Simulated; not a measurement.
**C2H8InN: a spread of methods and bases**

Aim: run C2H8InN under a spread of inputs, and see what each costs and gives.

Computed with an electronic-structure code, Gaussian basis. Level: the settings change from run to run.

**1. The relaxed structure**

An earlier PBE0-D4 in a triple-zeta def2 set relaxation fixed the geometry. In takes a core potential in def2 sets; no spin-orbit term is included.

SMILES `C[CH2][InH][NH2]`, 12 atoms, charge 0, spin multiplicity 1.

Atoms are counted from 1 here; the program's logs count them from 0.

Bond lengths: C1–C2 1.523 Å, C1–H5 1.093 Å, C1–H6 1.093 Å, C1–H7 1.095 Å, C2–In3 2.157 Å, C2–H8 1.094 Å, C2–H9 1.094 Å, In3–N4 2.017 Å, In3–H10 1.717 Å, N4–H11 1.006 Å, N4–H12 1.006 Å. Angles: C2–C1–H5 111.8°, C2–C1–H6 111.8°, C2–C1–H7 111.7°, H5–C1–H6 107.0°, H5–C1–H7 107.1°, H6–C1–H7 107.1°, C1–C2–In3 113.4°, C1–C2–H8 111.0°, C1–C2–H9 111.0°, In3–C2–H8 107.6°, In3–C2–H9 107.6°, H8–C2–H9 105.8°, C2–In3–N4 112.8°, C2–In3–H10 133.0°, N4–In3–H10 114.3°, In3–N4–H11 124.7°, In3–N4–H12 124.3°, H11–N4–H12 111.0°.

**2. B3LYP/def2-mTZVPP**

Options: coordinates scaled by 1.05.

Input file in.yaml:

```yaml
crystal:
  periodic: [false, false, false]
  atoms:
    - {symbol: C, position_ang: [-1.390527, -0.904461, -0.311058]}
    - {symbol: C, position_ang: [-0.066112, -1.274833, 0.504644]}
    - {symbol: In, position_ang: [1.455311, 0.401331, 0.561174]}
    - {symbol: N, position_ang: [0.819963, 2.120387, -0.500146]}
    - {symbol: H, position_ang: [-1.158900, -0.646536, -1.405376]}
    - {symbol: H, position_ang: [-1.929815, 0.002741, 0.140413]}
    - {symbol: H, position_ang: [-2.142003, -1.774990, -0.320193]}
    - {symbol: H, position_ang: [-0.315933, -1.554562, 1.590241]}
    - {symbol: H, position_ang: [0.449832, -2.197028, 0.054496]}
    - {symbol: H, position_ang: [3.081875, 0.559887, 1.322996]}
    - {symbol: H, position_ang: [1.381223, 3.010436, -0.594816]}
    - {symbol: H, position_ang: [-0.104066, 2.199775, -1.006673]}
basis:
  gaussian: {orbitals: def2-mTZVPP}
hamiltonian: {xc: {name: B3LYP}}
```

Command:

```bash
dft run in.yaml --threads 4 --pin off --events-out ev --progress --plain --max-ram 10444MiB
```

Standard output:

```text
Functional definition: B3LYP
  name "B3LYP"
  cite "Stephens, Devlin, Chabalowski & Frisch, J. Phys. Chem. 98, 11623 (1994) doi:10.1021/j100096a001"
  cite "Becke, Phys. Rev. A 38, 3098 (1988) doi:10.1103/PhysRevA.38.3098"
  cite "Lee, Yang & Parr, Phys. Rev. B 37, 785 (1988) doi:10.1103/PhysRevB.37.785"
  cite "Vosko, Wilk & Nusair, Can. J. Phys. 58, 1200 (1980) doi:10.1139/p80-159"
  parameter a0 = 0.2
  parameter ax = 0.72
  parameter ac = 0.81
  exchange = (1 - a0 - ax)*slater_x + ax*b88_x + a0*exact_x
  correlation = (1 - ac)*vwn_rpa_c + ac*lyp_c
1397 factors; their error is unknown
mean field evaluation 1: about -8854.7414 eV, gradient 8.6e1 eV
mean field evaluation 2: about -8792.9595 eV, gradient 1.5e2 eV
mean field evaluation 4: about -8870.2163 eV, gradient 1.8e1 eV
mean field evaluation 8: about -8870.9942 eV, gradient 6.1e-2 eV
mean field evaluation 16: about -8871.0205 eV, gradient 4.3e-5 eV
mean field -8871.02048436 eV, -326.0039898064 hartree, gradient 4.3e-5 eV, S^2 0.000000; 0 other end points of the search recorded, 0 dependent functions left out
reference -8871.02080034 eV, -326.0040014188 hartree; 24, 24 occupied and 114, 114 virtual orbitals, 1397 factors
Total energy: -8871.02080034 eV, -326.0040014188 hartree
```

Run time: 0.65 s. Hardware: 4 threads of INTEL XEON PLATINUM 8581C at 2.30GHz, shared host; peak memory 0.27 GiB.

**3. PBE0-DH/x2c-TZVPPall**

Set apart from the defaults: atoms shaken by 0.15 Å, finite nuclei.

Input file in.yaml:

```yaml
crystal:
  periodic: [false, false, false]
  atoms:
    - {symbol: C, position_ang: [-1.385223, -0.701988, -0.095897]}
    - {symbol: C, position_ang: [-0.126905, -1.109432, 0.638976]}
    - {symbol: In, position_ang: [1.217847, 0.358169, 1.000969]}
    - {symbol: N, position_ang: [0.582370, 1.878591, -0.451696]}
    - {symbol: H, position_ang: [-0.868137, -0.730107, -1.469482]}
    - {symbol: H, position_ang: [-1.771449, 0.231187, 0.284032]}
    - {symbol: H, position_ang: [-1.986783, -1.655099, -0.182600]}
    - {symbol: H, position_ang: [-0.237584, -1.267280, 1.436266]}
    - {symbol: H, position_ang: [0.534967, -2.126992, 0.229922]}
    - {symbol: H, position_ang: [3.208239, 0.269077, 1.127433]}
    - {symbol: H, position_ang: [1.359529, 2.794112, -0.631553]}
    - {symbol: H, position_ang: [-0.156242, 2.351284, -1.339317]}
basis:
  gaussian: {orbitals: x2c-TZVPPall, nuclear_model: gaussian}
hamiltonian: {xc: {name: PBE0-DH}}
output: {forces: true}
```

Launched as before.

Standard output (excerpt; [...] marks lines left out):

```text
Functional definition: PBE0-DH
  name "PBE0-DH"
  cite "Brémond & Adamo, J. Chem. Phys. 135, 024106 (2011) doi:10.1063/1.3604569"
  cite "Perdew, Burke & Ernzerhof, Phys. Rev. Lett. 77, 3865 (1996) doi:10.1103/PhysRevLett.77.3865"
[...]
1762 factors; integrals over basis functions are off by at most 1.2e-3 eV
[...]
mean field -163695.60579498 eV, -6015.7025560987 hartree, gradient 6.3e-7 eV, S^2 0.000000; 0 other end points of the search recorded, 0 dependent functions left out
21 core orbitals not correlated: weight in the atoms' cores, before any rotation towards them, 1.000 or more for the frozen orbitals, at most 0.000 for the correlated occupied ones
reference -163695.60582037 eV, -6015.7025570318 hartree; 17, 17 occupied and 227, 227 virtual orbitals, 1762 factors
second order -30.93537599 eV of doubles, -0.00000000 eV of singles
[...]
Atom 2 at     1.217847     0.358169     1.000969 Å, force     3.144662     2.527465    -2.606007 eV/Å
Atom 3 at     0.582370     1.878591    -0.451696 Å, force     1.150579     5.372767    -3.656653 eV/Å
Atom 4 at    -0.868137    -0.730107    -1.469482 Å, force    -2.126480     0.955597     4.202392 eV/Å
Atom 5 at    -1.771449     0.231187     0.284032 Å, force    -0.540274    -0.044794    -0.599338 eV/Å
Atom 6 at    -1.986783    -1.655099    -0.182600 Å, force    -0.230234     1.736593     0.423700 eV/Å
Atom 7 at    -0.237584    -1.267280     1.436266 Å, force    -3.947351    -5.080164    20.258154 eV/Å
Atom 8 at     0.534967    -2.126992     0.229922 Å, force    -2.133830     3.163944     0.807703 eV/Å
Atom 9 at     3.208239     0.269077     1.127433 Å, force    -2.099510     0.412009     0.247796 eV/Å
Atom 10 at     1.359529     2.794112    -0.631553 Å, force    -2.657452    -3.725507     1.156189 eV/Å
Atom 11 at    -0.156242     2.351284    -1.339317 Å, force     2.469160    -2.629847     4.069418 eV/Å
Dipole moment:    -0.169408    -0.199280     0.373881 e Å
```

Wall time 12 s (4 threads of INTEL XEON PLATINUM 8581C at 2.30GHz, shared host); peak memory 0.97 GiB.

Largest force 21.255 eV/Å, dipole 2.19 D.

**4. BHLYP/x2c-TZVPPall**

Options: multiplicity 3.

Input file in.yaml:

```yaml
crystal:
  periodic: [false, false, false]
  atoms:
    - {symbol: C, position_ang: [-1.324312, -0.861392, -0.296246]}
    - {symbol: C, position_ang: [-0.062963, -1.214127, 0.480613]}
    - {symbol: In, position_ang: [1.386011, 0.382220, 0.534451]}
    - {symbol: N, position_ang: [0.780917, 2.019416, -0.476330]}
    - {symbol: H, position_ang: [-1.103714, -0.615749, -1.338454]}
    - {symbol: H, position_ang: [-1.837919, 0.002610, 0.133727]}
    - {symbol: H, position_ang: [-2.040003, -1.690467, -0.304945]}
    - {symbol: H, position_ang: [-0.300888, -1.480535, 1.514515]}
    - {symbol: H, position_ang: [0.428411, -2.092408, 0.051901]}
    - {symbol: H, position_ang: [2.935119, 0.533225, 1.259996]}
    - {symbol: H, position_ang: [1.315451, 2.867082, -0.566491]}
    - {symbol: H, position_ang: [-0.099111, 2.095024, -0.958736]}
basis:
  gaussian: {orbitals: x2c-TZVPPall}
magnetization: {spin_polarized: true, initial_magnetization: 2}
hamiltonian: {xc: {name: BHLYP}}
```

Launched as before.

Standard output:

```text
Functional definition: BHLYP
  name "BHLYP"
  cite "Becke, J. Chem. Phys. 98, 1372 (1993) doi:10.1063/1.464304"
  cite "Becke, Phys. Rev. A 38, 3098 (1988) doi:10.1103/PhysRevA.38.3098"
  cite "Lee, Yang & Parr, Phys. Rev. B 37, 785 (1988) doi:10.1103/PhysRevB.37.785"
  parameter a = 0.5
  exchange = (1 - a)*b88_x + a*exact_x
  correlation = lyp_c
1813 factors; their error is unknown
mean field evaluation 1: about -163707.7018 eV, gradient 5.3e1 eV
mean field evaluation 2: about -163678.7728 eV, gradient 8.5e1 eV
mean field evaluation 4: about -163719.6963 eV, gradient 6.6e0 eV
mean field evaluation 8: about -163720.1470 eV, gradient 4.1e-1 eV
mean field evaluation 16: about -163720.9369 eV, gradient 1.3e-2 eV
mean field evaluation 32: about -163721.9480 eV, gradient 1.6e0 eV
mean field -163722.08190068 eV, -6016.6755350371 hartree, gradient 1.0e-5 eV, S^2 2.012099; 4 other end points of the search recorded, 0 dependent functions left out
reference -163722.08210324 eV, -6016.6755424809 hartree; 39, 37 occupied and 226, 228 virtual orbitals, 1813 factors
Total energy: -163722.08210324 eV, -6016.6755424809 hartree
Relativity: scalar
```

It took 15 s on 4 threads of INTEL XEON PLATINUM 8581C at 2.30GHz, shared host; peak memory 1.2 GiB.

⟨S²⟩ 2.012.

**5. revPBE/def2-mTZVP**

Set apart from the defaults: unrestricted orbitals, atoms shaken by 0.15 Å, the search for lower states set to full.

Input file in.yaml:

```yaml
crystal:
  periodic: [false, false, false]
  atoms:
    - {symbol: C, position_ang: [-1.437083, -1.001894, -0.209320]}
    - {symbol: C, position_ang: [-0.235398, -1.058563, 0.370288]}
    - {symbol: In, position_ang: [1.283418, 0.448757, 0.672711]}
    - {symbol: N, position_ang: [0.535216, 1.858784, -0.527737]}
    - {symbol: H, position_ang: [-0.955785, -0.908777, -1.436406]}
    - {symbol: H, position_ang: [-2.032966, -0.055094, 0.122126]}
    - {symbol: H, position_ang: [-2.203122, -1.842582, -0.096669]}
    - {symbol: H, position_ang: [-0.572867, -1.275702, 1.494898]}
    - {symbol: H, position_ang: [0.432246, -1.862555, 0.117183]}
    - {symbol: H, position_ang: [2.629117, 0.655797, 1.111324]}
    - {symbol: H, position_ang: [1.332032, 2.844551, -0.833226]}
    - {symbol: H, position_ang: [-0.179109, 2.435008, -0.808449]}
basis:
  gaussian: {orbitals: def2-mTZVP}
magnetization: {spin_polarized: true, initial_magnetization: 0}
hamiltonian: {xc: {name: revPBE}}
scf: {lower_state_search: full}
output: {forces: true}
```

Same command.

Standard output (excerpt; [...] marks lines left out):

```text
Functional definition: revPBE
  name "revPBE"
  cite "Zhang & Yang, Phys. Rev. Lett. 80, 890 (1998) doi:10.1103/PhysRevLett.80.890"
  cite "Perdew, Burke & Ernzerhof, Phys. Rev. Lett. 77, 3865 (1996) doi:10.1103/PhysRevLett.77.3865"
[...]
1222 factors; their error is unknown
[...]
mean field -8864.92255742 eV, -325.7798951249 hartree, gradient 2.0e-5 eV, S^2 0.000000; 2 other end points of the search recorded, 0 dependent functions left out
[...]
reference -8864.92263683 eV, -325.7798980430 hartree; 24, 24 occupied and 93, 93 virtual orbitals, 1222 factors
Total energy: -8864.92263683 eV, -325.7798980430 hartree
Atom 0 at    -1.437083    -1.001894    -0.209320 Å, force    -5.420440     2.208044    -7.016775 eV/Å
Atom 1 at    -0.235398    -1.058563     0.370288 Å, force     4.903874    -1.224840     7.921780 eV/Å
Atom 2 at     1.283418     0.448757     0.672711 Å, force    -6.012325    -1.306403    -1.816118 eV/Å
Atom 3 at     0.535216     1.858784    -0.527737 Å, force     5.342866     4.055752    -1.553324 eV/Å
Atom 4 at    -0.955785    -0.908777    -1.436406 Å, force    -2.825911    -0.016269     2.245646 eV/Å
Atom 5 at    -2.032966    -0.055094     0.122126 Å, force     0.718922    -1.098605    -1.050687 eV/Å
Atom 6 at    -2.203122    -1.842582    -0.096669 Å, force     1.091736     0.413924    -0.328616 eV/Å
Atom 7 at    -0.572867    -1.275702     1.494898 Å, force     1.452297    -0.063774    -0.884996 eV/Å
Atom 8 at     0.432246    -1.862555     0.117183 Å, force     0.104859    -1.145046    -0.320362 eV/Å
Atom 9 at     2.629117     0.655797     1.111324 Å, force     6.120655     0.868741     2.108704 eV/Å
Atom 10 at     1.332032     2.844551    -0.833226 Å, force    -1.945360    -3.593618     1.343542 eV/Å
Atom 11 at    -0.179109     2.435008    -0.808449 Å, force    -3.531173     0.902095    -0.648793 eV/Å
Dipole moment:     0.169347     0.044318     0.249704 e Å
```

Wall time 1.5 s (4 threads of INTEL XEON PLATINUM 8581C at 2.30GHz, shared host); peak memory 0.25 GiB.

Largest force 9.397 eV/Å, dipole 1.46 D, ⟨S²⟩ 0.000.

**6. r2SCAN0/STO-3G**

Set apart from the defaults: D3(BJ) with three-body dispersion, the search for lower states set to full.

Input file in.yaml:

```yaml
crystal:
  periodic: [false, false, false]
  atoms:
    - {symbol: C, position_ang: [-1.324312, -0.861392, -0.296246]}
    - {symbol: C, position_ang: [-0.062963, -1.214127, 0.480613]}
    - {symbol: In, position_ang: [1.386011, 0.382220, 0.534451]}
    - {symbol: N, position_ang: [0.780917, 2.019416, -0.476330]}
    - {symbol: H, position_ang: [-1.103714, -0.615749, -1.338454]}
    - {symbol: H, position_ang: [-1.837919, 0.002610, 0.133727]}
    - {symbol: H, position_ang: [-2.040003, -1.690467, -0.304945]}
    - {symbol: H, position_ang: [-0.300888, -1.480535, 1.514515]}
    - {symbol: H, position_ang: [0.428411, -2.092408, 0.051901]}
    - {symbol: H, position_ang: [2.935119, 0.533225, 1.259996]}
    - {symbol: H, position_ang: [1.315451, 2.867082, -0.566491]}
    - {symbol: H, position_ang: [-0.099111, 2.095024, -0.958736]}
basis:
  gaussian: {orbitals: STO-3G}
hamiltonian: {xc: {name: r2SCAN0}, dispersion: d3bjatm}
scf: {lower_state_search: full}
output: {forces: true}
```

Same command.

Standard output (excerpt; [...] marks lines left out):

```text
Functional definition: r2SCAN0
  name "r2SCAN0"
  cite "Bursch, Neugebauer, Ehlert & Grimme, J. Chem. Phys. 156, 134105 (2022) doi:10.1063/5.0086040"
  cite "Furness, Kaplan, Ning, Perdew & Sun, J. Phys. Chem. Lett. 11, 8208 (2020) doi:10.1021/acs.jpclett.0c02405"
  cite "Furness, Kaplan, Ning, Perdew & Sun, J. Phys. Chem. Lett. 11, 9248 (2020) doi:10.1021/acs.jpclett.0c03077"
  parent r2scan
[...]
689 factors; integrals over basis functions are off by at most 6.0e-5 eV
[...]
mean field -158348.38191825 eV, -5819.1957031073 hartree, gradient 1.9e-5 eV, S^2 0.000000; 0 other end points of the search recorded, 0 dependent functions left out
[...]
reference -158348.38192384 eV, -5819.1957033130 hartree; 38, 38 occupied and 12, 12 virtual orbitals, 689 factors
Total energy: -158348.45542091 eV, -5819.1984042803 hartree
[...]
Atom 2 at     1.386011     0.382220     0.534451 Å, force     0.103757     1.905594    -0.763119 eV/Å
Atom 3 at     0.780917     2.019416    -0.476330 Å, force     1.505923    -4.166422     2.555350 eV/Å
Atom 4 at    -1.103714    -0.615749    -1.338454 Å, force     0.047067    -0.017273    -0.036653 eV/Å
Atom 5 at    -1.837919     0.002610     0.133727 Å, force    -0.000299     0.022690     0.058767 eV/Å
Atom 6 at    -2.040003    -1.690467    -0.304945 Å, force    -0.083648    -0.033050    -0.028020 eV/Å
Atom 7 at    -0.300888    -1.480535     1.514515 Å, force    -0.257441    -0.095686    -0.105397 eV/Å
Atom 8 at     0.428411    -2.092408     0.051901 Å, force    -0.269233    -0.085847    -0.080372 eV/Å
Atom 9 at     2.935119     0.533225     1.259996 Å, force    -1.888924    -0.220965    -0.868958 eV/Å
Atom 10 at     1.315451     2.867082    -0.566491 Å, force     0.467414     1.190898    -0.272706 eV/Å
Atom 11 at    -0.099111     2.095024    -0.958736 Å, force    -1.041132     0.357940    -0.684428 eV/Å
Dipole moment:     0.014745     0.126158    -0.047427 e Å
```

Wall time 0.85 s (4 threads of INTEL XEON PLATINUM 8581C at 2.30GHz, shared host).

Largest force 5.114 eV/Å, dipole 0.65 D.

**7. B3LYP5/def2-TZVP**

This run has multiplicity 3, atoms shaken by 0.08 Å.

Input file in.yaml:

```yaml
crystal:
  periodic: [false, false, false]
  atoms:
    - {symbol: C, position_ang: [-1.382474, -0.826691, -0.389326]}
    - {symbol: C, position_ang: [-0.061364, -1.323536, 0.407960]}
    - {symbol: In, position_ang: [1.332743, 0.425581, 0.622157]}
    - {symbol: N, position_ang: [0.958330, 2.045795, -0.579442]}
    - {symbol: H, position_ang: [-1.038200, -0.657662, -1.369810]}
    - {symbol: H, position_ang: [-1.738834, -0.021352, 0.136394]}
    - {symbol: H, position_ang: [-1.947431, -1.748337, -0.372942]}
    - {symbol: H, position_ang: [-0.401884, -1.594970, 1.458637]}
    - {symbol: H, position_ang: [0.612466, -2.201917, 0.144922]}
    - {symbol: H, position_ang: [3.001446, 0.477972, 1.295753]}
    - {symbol: H, position_ang: [1.339794, 2.710739, -0.530520]}
    - {symbol: H, position_ang: [-0.069427, 2.158963, -1.025751]}
basis:
  gaussian: {orbitals: def2-TZVP}
magnetization: {spin_polarized: true, initial_magnetization: 2}
hamiltonian: {xc: {name: B3LYP5}}
output: {forces: true}
```

The command is unchanged.

Standard output (excerpt; [...] marks lines left out):

```text
Functional definition: B3LYP5
  name "B3LYP5"
  cite "Stephens, Devlin, Chabalowski & Frisch, J. Phys. Chem. 98, 11623 (1994) doi:10.1021/j100096a001"
  cite "Becke, Phys. Rev. A 38, 3098 (1988) doi:10.1103/PhysRevA.38.3098"
  cite "Lee, Yang & Parr, Phys. Rev. B 37, 785 (1988) doi:10.1103/PhysRevB.37.785"
  cite "Vosko, Wilk & Nusair, Can. J. Phys. 58, 1200 (1980) doi:10.1139/p80-159"
[...]
1332 factors; their error is unknown
[...]
mean field -8859.69114154 eV, -325.5876441373 hartree, gradient 2.9e-5 eV, S^2 2.009303; 6 other end points of the search recorded, 0 dependent functions left out
[...]
reference -8859.69145786 eV, -325.5876557617 hartree; 25, 23 occupied and 166, 168 virtual orbitals, 1332 factors
Total energy: -8859.69145786 eV, -325.5876557617 hartree
Atom 0 at    -1.382474    -0.826691    -0.389326 Å, force     3.938803    -3.558823     0.469941 eV/Å
[...]
Atom 2 at     1.332743     0.425581     0.622157 Å, force     0.441499     0.433058     3.094497 eV/Å
Atom 3 at     0.958330     2.045795    -0.579442 Å, force   -15.895112   -20.844063    -4.768005 eV/Å
Atom 4 at    -1.038200    -0.657662    -1.369810 Å, force    -0.243247     0.695656    -1.395942 eV/Å
Atom 5 at    -1.738834    -0.021352     0.136394 Å, force    -1.296051     1.810771     0.943444 eV/Å
Atom 6 at    -1.947431    -1.748337    -0.372942 Å, force    -0.910924     0.101293    -0.044851 eV/Å
Atom 7 at    -0.401884    -1.594970     1.458637 Å, force     0.699535     0.805371    -1.019281 eV/Å
Atom 8 at     0.612466    -2.201917     0.144922 Å, force    -1.067075     1.028608    -0.659524 eV/Å
Atom 9 at     3.001446     0.477972     1.295753 Å, force     0.164134    -0.598768    -0.729173 eV/Å
Atom 10 at     1.339794     2.710739    -0.530520 Å, force    12.150781    22.050202     1.903570 eV/Å
Atom 11 at    -0.069427     2.158963    -1.025751 Å, force     3.403093    -0.143378     1.188485 eV/Å
Dipole moment:    -0.422597    -0.175324    -0.581181 e Å
```

Run time: 6.5 s. Hardware: 4 threads of INTEL XEON PLATINUM 8581C at 2.30GHz, shared host; peak memory 0.65 GiB.

Largest force 26.643 eV/Å, dipole 3.55 D, ⟨S²⟩ 2.009.

**8. HF/def2-mTZVP**

Set apart from the defaults: atoms shaken by 0.08 Å.

Input file in.yaml:

```yaml
crystal:
  periodic: [false, false, false]
  atoms:
    - {symbol: C, position_ang: [-1.319251, -0.834046, -0.283922]}
    - {symbol: C, position_ang: [-0.070635, -1.013458, 0.585827]}
    - {symbol: In, position_ang: [1.384879, 0.561786, 0.573274]}
    - {symbol: N, position_ang: [0.836308, 1.936253, -0.520727]}
    - {symbol: H, position_ang: [-0.902812, -0.652929, -1.221161]}
    - {symbol: H, position_ang: [-1.893497, 0.013658, 0.200307]}
    - {symbol: H, position_ang: [-2.183490, -1.575598, -0.133621]}
    - {symbol: H, position_ang: [-0.355542, -1.493349, 1.524449]}
    - {symbol: H, position_ang: [0.539955, -2.111854, 0.046389]}
    - {symbol: H, position_ang: [2.891144, 0.408161, 1.358097]}
    - {symbol: H, position_ang: [1.404077, 2.909999, -0.478196]}
    - {symbol: H, position_ang: [-0.085855, 2.119732, -0.984456]}
basis:
  gaussian: {orbitals: def2-mTZVP}
hamiltonian: {xc: {name: HF}}
output: {forces: true}
```

Launched as before.

Standard output (excerpt; [...] marks lines left out):

```text
Functional definition: HF
  name "HF"
  cite "Fock, Z. Phys. 61, 126 (1930) doi:10.1007/BF01340294"
  parent pbe
[...]
1233 factors; integrals over basis functions are off by at most 1.1e-3 eV
[...]
mean field -8815.79930151 eV, -323.9746487671 hartree, gradient 1.9e-5 eV, S^2 0.000000; 0 other end points of the search recorded, 0 dependent functions left out
[...]
reference -8815.79930151 eV, -323.9746487671 hartree; 24, 24 occupied and 93, 93 virtual orbitals, 1233 factors
Total energy: -8815.79930151 eV, -323.9746487671 hartree
Atom 0 at    -1.319251    -0.834046    -0.283922 Å, force    -2.136298     0.656284     4.005209 eV/Å
Atom 1 at    -0.070635    -1.013458     0.585827 Å, force     0.788064    -5.624250    -1.096118 eV/Å
Atom 2 at     1.384879     0.561786     0.573274 Å, force     1.266793    -4.326238     3.095779 eV/Å
Atom 3 at     0.836308     1.936253    -0.520727 Å, force    -0.878974     8.675499    -3.802377 eV/Å
Atom 4 at    -0.902812    -0.652929    -1.221161 Å, force    -0.977713     0.305257    -1.962762 eV/Å
Atom 5 at    -1.893497     0.013658     0.200307 Å, force     1.003849    -0.026099    -1.459797 eV/Å
Atom 6 at    -2.183490    -1.575598    -0.133621 Å, force     2.183682     0.141932    -1.134372 eV/Å
Atom 7 at    -0.355542    -1.493349     1.524449 Å, force     0.320487     0.611871     0.096617 eV/Å
Atom 8 at     0.539955    -2.111854     0.046389 Å, force    -1.497267     3.450897     1.559365 eV/Å
Atom 9 at     2.891144     0.408161     1.358097 Å, force     0.308293     0.163987     0.154848 eV/Å
Atom 10 at     1.404077     2.909999    -0.478196 Å, force    -2.349356    -3.608051    -0.499188 eV/Å
Atom 11 at    -0.085855     2.119732    -0.984456 Å, force     1.968442    -0.421090     1.042796 eV/Å
Dipole moment:    -0.063968     0.327692     0.048293 e Å
```

Wall time 0.75 s (4 threads of INTEL XEON PLATINUM 8581C at 2.30GHz, shared host); peak memory 0.25 GiB.

Largest force 9.513 eV/Å, dipole 1.62 D.

[end of part 1 of 2]

Hardware used for the timed runs behind this: 4 threads of Intel Xeon Platinum 8581C. The machines were shared with other jobs. The program was a development build.
